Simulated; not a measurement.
# GaH₂+ (triplet): SPW92, PBE, r2SCAN over a scan of the distance Ga1–H2, cc-pVTZ, part 2 of 3

Gaussian basis; cc-pVTZ, all electrons in the functionals. Earlier steps stand in the parts before.

## Step 18: PBE, 2.436 Å

in.yaml reads:

```yaml
crystal:
  periodic: [false, false, false]
  atoms:
    - {symbol: Ga, position_ang: [0.000000, -0.005510, -0.047813]}
    - {symbol: H, position_ang: [0.000000, 1.424897, 1.923996]}
    - {symbol: H, position_ang: [0.000000, -1.043762, 1.383413]}
basis:
  gaussian: {orbitals: cc-pVTZ}
total_charge: 1
magnetization: {spin_polarized: true, initial_magnetization: 2}
hamiltonian: {xc: {name: PBE}}
output: {orbitals: {seedname: orbitals}}
```

The run is started by

```
$ dft run in.yaml --threads 1 --pin off --events-out ev --progress --plain --max-ram 2393MiB
```

The log of the run, shortened:

```text
Functional definition: PBE
  name "PBE"
  cite "Perdew, Burke & Ernzerhof, Phys. Rev. Lett. 77, 3865 (1996) doi:10.1103/PhysRevLett.77.3865"
  parent pbe
[...]
483 factors; their error is unknown
[...]
mean field -52391.59806872 eV, -1925.3557167249 hartree, gradient 7.9e-6 eV, S^2 2.008750; 0 other end points of the search recorded, 0 dependent functions left out
reference -52391.59811287 eV, -1925.3557183473 hartree; 17, 15 occupied and 54, 56 virtual orbitals, 483 factors
Total energy: -52391.59811287 eV, -1925.3557183473 hartree
```

Wall time 1.2 s (1 thread of Intel Xeon Platinum 8259CL at 2.50GHz, shared host).

From the report: ⟨S²⟩ of the determinant 2.009 (pure triplet: 2.00).

From 1.768 Å: +2.8 kcal/mol.

## Step 19: PBE, 2.795 Å

in.yaml reads:

```yaml
crystal:
  periodic: [false, false, false]
  atoms:
    - {symbol: Ga, position_ang: [0.000000, -0.008472, -0.051896]}
    - {symbol: H, position_ang: [0.000000, 1.632738, 2.210505]}
    - {symbol: H, position_ang: [0.000000, -1.046724, 1.379330]}
basis:
  gaussian: {orbitals: cc-pVTZ}
total_charge: 1
magnetization: {spin_polarized: true, initial_magnetization: 2}
hamiltonian: {xc: {name: PBE}}
output: {orbitals: {seedname: orbitals}}
```

Launched as before.

The log of the run, shortened:

```text
Functional definition: PBE
  name "PBE"
  cite "Perdew, Burke & Ernzerhof, Phys. Rev. Lett. 77, 3865 (1996) doi:10.1103/PhysRevLett.77.3865"
  parent pbe
[...]
483 factors; their error is unknown
[...]
mean field -52391.53002531 eV, -1925.3532161756 hartree, gradient 8.7e-6 eV, S^2 2.008152; 0 other end points of the search recorded, 0 dependent functions left out
reference -52391.53007076 eV, -1925.3532178458 hartree; 17, 15 occupied and 54, 56 virtual orbitals, 483 factors
Total energy: -52391.53007076 eV, -1925.3532178458 hartree
```

It took 1.2 s on 1 thread of Intel Xeon Platinum 8259CL at 2.50GHz, shared host.

From the report: ⟨S²⟩ of the determinant 2.008 (pure triplet: 2.00).

From 1.768 Å: +4.3 kcal/mol.

## Step 20: PBE, 3.258 Å

in.yaml reads:

```yaml
crystal:
  periodic: [false, false, false]
  atoms:
    - {symbol: Ga, position_ang: [0.000000, -0.012291, -0.057162]}
    - {symbol: H, position_ang: [0.000000, 1.900789, 2.580012]}
    - {symbol: H, position_ang: [0.000000, -1.050543, 1.374064]}
basis:
  gaussian: {orbitals: cc-pVTZ}
total_charge: 1
magnetization: {spin_polarized: true, initial_magnetization: 2}
hamiltonian: {xc: {name: PBE}}
output: {orbitals: {seedname: orbitals}}
```

Same command.

The log of the run, shortened:

```text
Functional definition: PBE
  name "PBE"
  cite "Perdew, Burke & Ernzerhof, Phys. Rev. Lett. 77, 3865 (1996) doi:10.1103/PhysRevLett.77.3865"
  parent pbe
[...]
483 factors; their error is unknown
[...]
mean field -52391.45857762 eV, -1925.3505905216 hartree, gradient 4.9e-6 eV, S^2 2.008066; 0 other end points of the search recorded, 0 dependent functions left out
reference -52391.45862399 eV, -1925.3505922256 hartree; 17, 15 occupied and 54, 56 virtual orbitals, 483 factors
Total energy: -52391.45862399 eV, -1925.3505922256 hartree
```

Wall time 1.2 s (1 thread of Intel Xeon Platinum 8259CL at 2.50GHz, shared host).

From the report: ⟨S²⟩ of the determinant 2.008 (pure triplet: 2.00).

From 1.768 Å: +6.0 kcal/mol.

## Step 21: PBE, 3.940 Å

in.yaml reads:

```yaml
crystal:
  periodic: [false, false, false]
  atoms:
    - {symbol: Ga, position_ang: [0.000000, -0.017918, -0.064918]}
    - {symbol: H, position_ang: [0.000000, 2.295630, 3.124298]}
    - {symbol: H, position_ang: [0.000000, -1.056170, 1.366308]}
basis:
  gaussian: {orbitals: cc-pVTZ}
total_charge: 1
magnetization: {spin_polarized: true, initial_magnetization: 2}
hamiltonian: {xc: {name: PBE}}
output: {orbitals: {seedname: orbitals}}
```

Same command.

The log of the run, shortened:

```text
Functional definition: PBE
  name "PBE"
  cite "Perdew, Burke & Ernzerhof, Phys. Rev. Lett. 77, 3865 (1996) doi:10.1103/PhysRevLett.77.3865"
  parent pbe
[...]
483 factors; their error is unknown
[...]
mean field -52391.39664089 eV, -1925.3483143887 hartree, gradient 2.7e-5 eV, S^2 2.008141; 0 other end points of the search recorded, 0 dependent functions left out
reference -52391.39668845 eV, -1925.3483161363 hartree; 17, 15 occupied and 54, 56 virtual orbitals, 483 factors
Total energy: -52391.39668845 eV, -1925.3483161363 hartree
```

It took 1.7 s on 1 thread of Intel Xeon Platinum 8259CL at 2.50GHz, shared host.

From the report: ⟨S²⟩ of the determinant 2.008 (pure triplet: 2.00).

From 1.768 Å: +7.4 kcal/mol.

## Step 22: PBE, 4.832 Å

in.yaml reads:

```yaml
crystal:
  periodic: [false, false, false]
  atoms:
    - {symbol: Ga, position_ang: [0.000000, -0.025277, -0.075062]}
    - {symbol: H, position_ang: [0.000000, 2.812048, 3.836179]}
    - {symbol: H, position_ang: [0.000000, -1.063529, 1.356164]}
basis:
  gaussian: {orbitals: cc-pVTZ}
total_charge: 1
magnetization: {spin_polarized: true, initial_magnetization: 2}
hamiltonian: {xc: {name: PBE}}
output: {orbitals: {seedname: orbitals}}
```

The command is unchanged.

The log of the run, shortened:

```text
Functional definition: PBE
  name "PBE"
  cite "Perdew, Burke & Ernzerhof, Phys. Rev. Lett. 77, 3865 (1996) doi:10.1103/PhysRevLett.77.3865"
  parent pbe
[...]
483 factors; their error is unknown
[...]
mean field -52391.36254830 eV, -1925.3470615090 hartree, gradient 1.8e-5 eV, S^2 2.008200; 0 other end points of the search recorded, 0 dependent functions left out
reference -52391.36259763 eV, -1925.3470633219 hartree; 17, 15 occupied and 54, 56 virtual orbitals, 483 factors
Total energy: -52391.36259763 eV, -1925.3470633219 hartree
```

It took 1.4 s on 1 thread of Intel Xeon Platinum 8259CL at 2.50GHz, shared host.

From the report: ⟨S²⟩ of the determinant 2.008 (pure triplet: 2.00).

From 1.768 Å: +8.2 kcal/mol.

## Step 23: PBE, 6.114 Å

in.yaml reads:

```yaml
crystal:
  periodic: [false, false, false]
  atoms:
    - {symbol: Ga, position_ang: [0.000000, -0.035854, -0.089642]}
    - {symbol: H, position_ang: [0.000000, 3.554255, 4.859308]}
    - {symbol: H, position_ang: [0.000000, -1.074106, 1.341584]}
basis:
  gaussian: {orbitals: cc-pVTZ}
total_charge: 1
magnetization: {spin_polarized: true, initial_magnetization: 2}
hamiltonian: {xc: {name: PBE}}
output: {orbitals: {seedname: orbitals}}
```

Same command.

The log of the run, shortened:

```text
Functional definition: PBE
  name "PBE"
  cite "Perdew, Burke & Ernzerhof, Phys. Rev. Lett. 77, 3865 (1996) doi:10.1103/PhysRevLett.77.3865"
  parent pbe
[...]
483 factors; their error is unknown
[...]
mean field -52391.34954646 eV, -1925.3465837003 hartree, gradient 3.1e-5 eV, S^2 2.008231; 2 other end points of the search recorded, 0 dependent functions left out
reference -52391.34959948 eV, -1925.3465856488 hartree; 17, 15 occupied and 54, 56 virtual orbitals, 483 factors
Total energy: -52391.34959948 eV, -1925.3465856488 hartree
```

Run time: 1.2 s. Hardware: 1 thread of Intel Xeon Platinum 8259CL at 2.50GHz, shared host.

From the report: ⟨S²⟩ of the determinant 2.008 (pure triplet: 2.00).

From 1.768 Å: +8.5 kcal/mol.

## Step 24: r2SCAN, 1.380 Å

in.yaml reads:

```yaml
crystal:
  periodic: [false, false, false]
  atoms:
    - {symbol: Ga, position_ang: [0.000000, 0.003202, -0.035803]}
    - {symbol: H, position_ang: [0.000000, 0.813531, 1.081232]}
    - {symbol: H, position_ang: [0.000000, -1.035050, 1.395423]}
basis:
  gaussian: {orbitals: cc-pVTZ}
total_charge: 1
magnetization: {spin_polarized: true, initial_magnetization: 2}
hamiltonian: {xc: {name: r2SCAN}}
```

Launched as before.

The log of the run, shortened:

```text
Functional definition: r2SCAN
  name "r2SCAN"
  cite "Furness, Kaplan, Ning, Perdew & Sun, J. Phys. Chem. Lett. 11, 8208 (2020) doi:10.1021/acs.jpclett.0c02405"
  cite "Furness, Kaplan, Ning, Perdew & Sun, J. Phys. Chem. Lett. 11, 9248 (2020) doi:10.1021/acs.jpclett.0c03077"
  parent r2scan
[...]
483 factors; their error is unknown
[...]
mean field -52398.86734435 eV, -1925.6228576771 hartree, gradient 1.4e-5 eV, S^2 2.010838; 0 other end points of the search recorded, 0 dependent functions left out
reference -52398.86735979 eV, -1925.6228582443 hartree; 17, 15 occupied and 54, 56 virtual orbitals, 483 factors
Total energy: -52398.86735979 eV, -1925.6228582443 hartree
```

It took 2.4 s on 1 thread of Intel Xeon Platinum 8259CL at 2.50GHz, shared host.

From the report: ⟨S²⟩ of the determinant 2.011 (pure triplet: 2.00).

## Step 25: r2SCAN, 1.630 Å

in.yaml reads:

```yaml
crystal:
  periodic: [false, false, false]
  atoms:
    - {symbol: Ga, position_ang: [0.000000, 0.001140, -0.038647]}
    - {symbol: H, position_ang: [0.000000, 0.958267, 1.280750]}
    - {symbol: H, position_ang: [0.000000, -1.037112, 1.392579]}
basis:
  gaussian: {orbitals: cc-pVTZ}
total_charge: 1
magnetization: {spin_polarized: true, initial_magnetization: 2}
hamiltonian: {xc: {name: r2SCAN}}
output: {forces: true}
```

Same command.

The log of the run:

```text
Functional definition: r2SCAN
  name "r2SCAN"
  cite "Furness, Kaplan, Ning, Perdew & Sun, J. Phys. Chem. Lett. 11, 8208 (2020) doi:10.1021/acs.jpclett.0c02405"
  cite "Furness, Kaplan, Ning, Perdew & Sun, J. Phys. Chem. Lett. 11, 9248 (2020) doi:10.1021/acs.jpclett.0c03077"
  parent r2scan
  parameter k0 = 0.174
  parameter k1 = 0.065
  parameter a1 = 4.9479
  exchange = r2scan_x(k0 = k0, k1 = k1, a1 = a1)
  correlation = r2scan_c
483 factors; their error is unknown
mean field evaluation 1: about -52398.6585 eV, gradient 1.0e1 eV
mean field evaluation 2: about -52398.8716 eV, gradient 1.0e1 eV
mean field evaluation 4: about -52399.4515 eV, gradient 5.9e-1 eV
mean field evaluation 8: about -52399.4455 eV, gradient 8.1e-2 eV
mean field evaluation 16: about -52399.4455 eV, gradient 3.0e-5 eV
mean field -52399.44553636 eV, -1925.6441058414 hartree, gradient 3.0e-5 eV, S^2 2.017060; 0 other end points of the search recorded, 0 dependent functions left out
the calculation of the forces begins
reference -52399.44555184 eV, -1925.6441064103 hartree; 17, 15 occupied and 54, 56 virtual orbitals, 483 factors
Total energy: -52399.44555184 eV, -1925.6441064103 hartree
Atom 0 at     0.000000     0.001140    -0.038647 Å, force    -0.000000    -0.333878    -0.686136 eV/Å
Atom 1 at     0.000000     0.958267     1.280750 Å, force     0.000000     0.403808     0.573865 eV/Å
Atom 2 at     0.000000    -1.037112     1.392579 Å, force     0.000000    -0.069930     0.112271 eV/Å
Dipole moment:     0.000000    -0.026914     0.180152 e Å
```

Wall time 2.7 s (1 thread of Intel Xeon Platinum 8259CL at 2.50GHz, shared host).

From the report: ⟨S²⟩ of the determinant 2.017 (pure triplet: 2.00).

## Step 26: r2SCAN, 1.768 Å

in.yaml reads:

```yaml
crystal:
  periodic: [false, false, false]
  atoms:
    - {symbol: Ga, position_ang: [0.000000, 0.000000, -0.040218]}
    - {symbol: H, position_ang: [0.000000, 1.038252, 1.391008]}
    - {symbol: H, position_ang: [0.000000, -1.038252, 1.391008]}
basis:
  gaussian: {orbitals: cc-pVTZ}
total_charge: 1
magnetization: {spin_polarized: true, initial_magnetization: 2}
hamiltonian: {xc: {name: r2SCAN}}
```

Same command.

The log of the run, shortened:

```text
Functional definition: r2SCAN
  name "r2SCAN"
  cite "Furness, Kaplan, Ning, Perdew & Sun, J. Phys. Chem. Lett. 11, 8208 (2020) doi:10.1021/acs.jpclett.0c02405"
  cite "Furness, Kaplan, Ning, Perdew & Sun, J. Phys. Chem. Lett. 11, 9248 (2020) doi:10.1021/acs.jpclett.0c03077"
  parent r2scan
[...]
483 factors; their error is unknown
[...]
mean field -52399.48444335 eV, -1925.6455356469 hartree, gradient 1.1e-5 eV, S^2 2.020426; 0 other end points of the search recorded, 0 dependent functions left out
reference -52399.48445887 eV, -1925.6455362174 hartree; 17, 15 occupied and 54, 56 virtual orbitals, 483 factors
Total energy: -52399.48445887 eV, -1925.6455362174 hartree
```

Wall time 2.5 s (1 thread of Intel Xeon Platinum 8259CL at 2.50GHz, shared host).

From the report: ⟨S²⟩ of the determinant 2.020 (pure triplet: 2.00).

## Step 27: r2SCAN, 1.928 Å

in.yaml reads:

```yaml
crystal:
  periodic: [false, false, false]
  atoms:
    - {symbol: Ga, position_ang: [0.000000, -0.001319, -0.042036]}
    - {symbol: H, position_ang: [0.000000, 1.130793, 1.518575]}
    - {symbol: H, position_ang: [0.000000, -1.039571, 1.389190]}
basis:
  gaussian: {orbitals: cc-pVTZ}
total_charge: 1
magnetization: {spin_polarized: true, initial_magnetization: 2}
hamiltonian: {xc: {name: r2SCAN}}
```

Same command.

The log of the run, shortened:

```text
Functional definition: r2SCAN
  name "r2SCAN"
  cite "Furness, Kaplan, Ning, Perdew & Sun, J. Phys. Chem. Lett. 11, 8208 (2020) doi:10.1021/acs.jpclett.0c02405"
  cite "Furness, Kaplan, Ning, Perdew & Sun, J. Phys. Chem. Lett. 11, 9248 (2020) doi:10.1021/acs.jpclett.0c03077"
  parent r2scan
[...]
483 factors; their error is unknown
[...]
mean field -52399.44792453 eV, -1925.6441936049 hartree, gradient 1.9e-5 eV, S^2 2.022522; 0 other end points of the search recorded, 0 dependent functions left out
reference -52399.44794018 eV, -1925.6441941801 hartree; 17, 15 occupied and 54, 56 virtual orbitals, 483 factors
Total energy: -52399.44794018 eV, -1925.6441941801 hartree
```

It took 2.4 s on 1 thread of Intel Xeon Platinum 8259CL at 2.50GHz, shared host.

From the report: ⟨S²⟩ of the determinant 2.023 (pure triplet: 2.00).

From 1.768 Å: +0.8 kcal/mol.

## Step 28: r2SCAN, 2.146 Å

in.yaml reads:

```yaml
crystal:
  periodic: [false, false, false]
  atoms:
    - {symbol: Ga, position_ang: [0.000000, -0.003117, -0.044515]}
    - {symbol: H, position_ang: [0.000000, 1.257003, 1.692555]}
    - {symbol: H, position_ang: [0.000000, -1.041369, 1.386711]}
basis:
  gaussian: {orbitals: cc-pVTZ}
total_charge: 1
magnetization: {spin_polarized: true, initial_magnetization: 2}
hamiltonian: {xc: {name: r2SCAN}}
output: {forces: true}
```

Same command.

The log of the run:

```text
Functional definition: r2SCAN
  name "r2SCAN"
  cite "Furness, Kaplan, Ning, Perdew & Sun, J. Phys. Chem. Lett. 11, 8208 (2020) doi:10.1021/acs.jpclett.0c02405"
  cite "Furness, Kaplan, Ning, Perdew & Sun, J. Phys. Chem. Lett. 11, 9248 (2020) doi:10.1021/acs.jpclett.0c03077"
  parent r2scan
  parameter k0 = 0.174
  parameter k1 = 0.065
  parameter a1 = 4.9479
  exchange = r2scan_x(k0 = k0, k1 = k1, a1 = a1)
  correlation = r2scan_c
483 factors; their error is unknown
mean field evaluation 1: about -52398.4924 eV, gradient 1.0e1 eV
mean field evaluation 2: about -52398.5705 eV, gradient 1.1e1 eV
mean field evaluation 4: about -52399.3610 eV, gradient 6.9e-1 eV
mean field evaluation 8: about -52399.3557 eV, gradient 9.4e-2 eV
mean field evaluation 16: about -52399.3557 eV, gradient 3.3e-5 eV
mean field -52399.35571108 eV, -1925.6408048231 hartree, gradient 3.3e-5 eV, S^2 2.022878; 0 other end points of the search recorded, 0 dependent functions left out
the calculation of the forces begins
reference -52399.35572697 eV, -1925.6408054070 hartree; 17, 15 occupied and 54, 56 virtual orbitals, 483 factors
Total energy: -52399.35572697 eV, -1925.6408054070 hartree
Atom 0 at     0.000000    -0.003117    -0.044515 Å, force     0.000000     0.066321     0.693577 eV/Å
Atom 1 at     0.000000     1.257003     1.692555 Å, force    -0.000000    -0.229420    -0.385138 eV/Å
Atom 2 at     0.000000    -1.041369     1.386711 Å, force    -0.000000     0.163099    -0.308438 eV/Å
Dipole moment:     0.000000     0.044337     0.187653 e Å
```

Wall time 2.8 s (1 thread of Intel Xeon Platinum 8259CL at 2.50GHz, shared host).

From the report: ⟨S²⟩ of the determinant 2.023 (pure triplet: 2.00).

From 1.768 Å: +3.0 kcal/mol.

## Step 29: r2SCAN, 2.436 Å

in.yaml reads:

```yaml
crystal:
  periodic: [false, false, false]
  atoms:
    - {symbol: Ga, position_ang: [0.000000, -0.005510, -0.047813]}
    - {symbol: H, position_ang: [0.000000, 1.424897, 1.923996]}
    - {symbol: H, position_ang: [0.000000, -1.043762, 1.383413]}
basis:
  gaussian: {orbitals: cc-pVTZ}
total_charge: 1
magnetization: {spin_polarized: true, initial_magnetization: 2}
hamiltonian: {xc: {name: r2SCAN}}
```

The command is unchanged.

The log of the run, shortened:

```text
Functional definition: r2SCAN
  name "r2SCAN"
  cite "Furness, Kaplan, Ning, Perdew & Sun, J. Phys. Chem. Lett. 11, 8208 (2020) doi:10.1021/acs.jpclett.0c02405"
  cite "Furness, Kaplan, Ning, Perdew & Sun, J. Phys. Chem. Lett. 11, 9248 (2020) doi:10.1021/acs.jpclett.0c03077"
  parent r2scan
[...]
483 factors; their error is unknown
[...]
mean field -52399.23517761 eV, -1925.6363753000 hartree, gradient 4.6e-5 eV, S^2 2.022167; 0 other end points of the search recorded, 0 dependent functions left out
reference -52399.23519374 eV, -1925.6363758926 hartree; 17, 15 occupied and 54, 56 virtual orbitals, 483 factors
Total energy: -52399.23519374 eV, -1925.6363758926 hartree
```

Wall time 2.4 s (1 thread of Intel Xeon Platinum 8259CL at 2.50GHz, shared host).

From the report: ⟨S²⟩ of the determinant 2.022 (pure triplet: 2.00).

From 1.768 Å: +5.7 kcal/mol.

## Step 30: r2SCAN, 2.795 Å

in.yaml reads:

```yaml
crystal:
  periodic: [false, false, false]
  atoms:
    - {symbol: Ga, position_ang: [0.000000, -0.008472, -0.051896]}
    - {symbol: H, position_ang: [0.000000, 1.632738, 2.210505]}
    - {symbol: H, position_ang: [0.000000, -1.046724, 1.379330]}
basis:
  gaussian: {orbitals: cc-pVTZ}
total_charge: 1
magnetization: {spin_polarized: true, initial_magnetization: 2}
hamiltonian: {xc: {name: r2SCAN}}
output: {forces: true}
```

Same command.

The log of the run:

```text
Functional definition: r2SCAN
  name "r2SCAN"
  cite "Furness, Kaplan, Ning, Perdew & Sun, J. Phys. Chem. Lett. 11, 8208 (2020) doi:10.1021/acs.jpclett.0c02405"
  cite "Furness, Kaplan, Ning, Perdew & Sun, J. Phys. Chem. Lett. 11, 9248 (2020) doi:10.1021/acs.jpclett.0c03077"
  parent r2scan
  parameter k0 = 0.174
  parameter k1 = 0.065
  parameter a1 = 4.9479
  exchange = r2scan_x(k0 = k0, k1 = k1, a1 = a1)
  correlation = r2scan_c
483 factors; their error is unknown
mean field evaluation 1: about -52398.0850 eV, gradient 1.1e1 eV
mean field evaluation 2: about -52398.0218 eV, gradient 1.2e1 eV
mean field evaluation 4: about -52399.1274 eV, gradient 7.3e-1 eV
mean field evaluation 8: about -52399.1229 eV, gradient 8.2e-2 eV
mean field evaluation 16: about -52399.1229 eV, gradient 3.9e-5 eV
mean field -52399.12289694 eV, -1925.6322490614 hartree, gradient 3.9e-5 eV, S^2 2.021675; 0 other end points of the search recorded, 0 dependent functions left out
the calculation of the forces begins
reference -52399.12291354 eV, -1925.6322496713 hartree; 17, 15 occupied and 54, 56 virtual orbitals, 483 factors
Total energy: -52399.12291354 eV, -1925.6322496713 hartree
Atom 0 at     0.000000    -0.008472    -0.051896 Å, force    -0.000000    -0.126888     0.651606 eV/Å
Atom 1 at     0.000000     1.632738     2.210505 Å, force     0.000000    -0.129164    -0.224776 eV/Å
Atom 2 at     0.000000    -1.046724     1.379330 Å, force     0.000000     0.256052    -0.426830 eV/Å
Dipole moment:    -0.000000     0.024422     0.146087 e Å
```

Run time: 2.6 s. Hardware: 1 thread of Intel Xeon Platinum 8259CL at 2.50GHz, shared host.

From the report: ⟨S²⟩ of the determinant 2.022 (pure triplet: 2.00).

From 1.768 Å: +8.3 kcal/mol.

## Step 31: r2SCAN, 3.258 Å

in.yaml reads:

```yaml
crystal:
  periodic: [false, false, false]
  atoms:
    - {symbol: Ga, position_ang: [0.000000, -0.012291, -0.057162]}
    - {symbol: H, position_ang: [0.000000, 1.900789, 2.580012]}
    - {symbol: H, position_ang: [0.000000, -1.050543, 1.374064]}
basis:
  gaussian: {orbitals: cc-pVTZ}
total_charge: 1
magnetization: {spin_polarized: true, initial_magnetization: 2}
hamiltonian: {xc: {name: r2SCAN}}
output: {forces: true}
```

Same command.

The log of the run:

```text
Functional definition: r2SCAN
  name "r2SCAN"
  cite "Furness, Kaplan, Ning, Perdew & Sun, J. Phys. Chem. Lett. 11, 8208 (2020) doi:10.1021/acs.jpclett.0c02405"
  cite "Furness, Kaplan, Ning, Perdew & Sun, J. Phys. Chem. Lett. 11, 9248 (2020) doi:10.1021/acs.jpclett.0c03077"
  parent r2scan
  parameter k0 = 0.174
  parameter k1 = 0.065
  parameter a1 = 4.9479
  exchange = r2scan_x(k0 = k0, k1 = k1, a1 = a1)
  correlation = r2scan_c
483 factors; their error is unknown
mean field evaluation 1: about -52397.9650 eV, gradient 1.1e1 eV
mean field evaluation 2: about -52397.8690 eV, gradient 1.2e1 eV
mean field evaluation 4: about -52399.0340 eV, gradient 7.1e-1 eV
mean field evaluation 8: about -52399.0293 eV, gradient 8.4e-2 eV
mean field evaluation 16: about -52399.0293 eV, gradient 4.1e-5 eV
mean field -52399.02934784 eV, -1925.6288111954 hartree, gradient 4.1e-5 eV, S^2 2.021669; 0 other end points of the search recorded, 0 dependent functions left out
the calculation of the forces begins
reference -52399.02936501 eV, -1925.6288118263 hartree; 17, 15 occupied and 54, 56 virtual orbitals, 483 factors
Total energy: -52399.02936501 eV, -1925.6288118263 hartree
Atom 0 at     0.000000    -0.012291    -0.057162 Å, force    -0.000000    -0.195679     0.544346 eV/Å
Atom 1 at     0.000000     1.900789     2.580012 Å, force     0.000000    -0.081207    -0.129783 eV/Å
Atom 2 at     0.000000    -1.050543     1.374064 Å, force    -0.000000     0.276886    -0.414562 eV/Å
Dipole moment:     0.000000    -0.018536     0.093522 e Å
```

Wall time 2.6 s (1 thread of Intel Xeon Platinum 8259CL at 2.50GHz, shared host).

From the report: ⟨S²⟩ of the determinant 2.022 (pure triplet: 2.00).

From 1.768 Å: +10.5 kcal/mol.

(Part 2 of 3 ends here.)
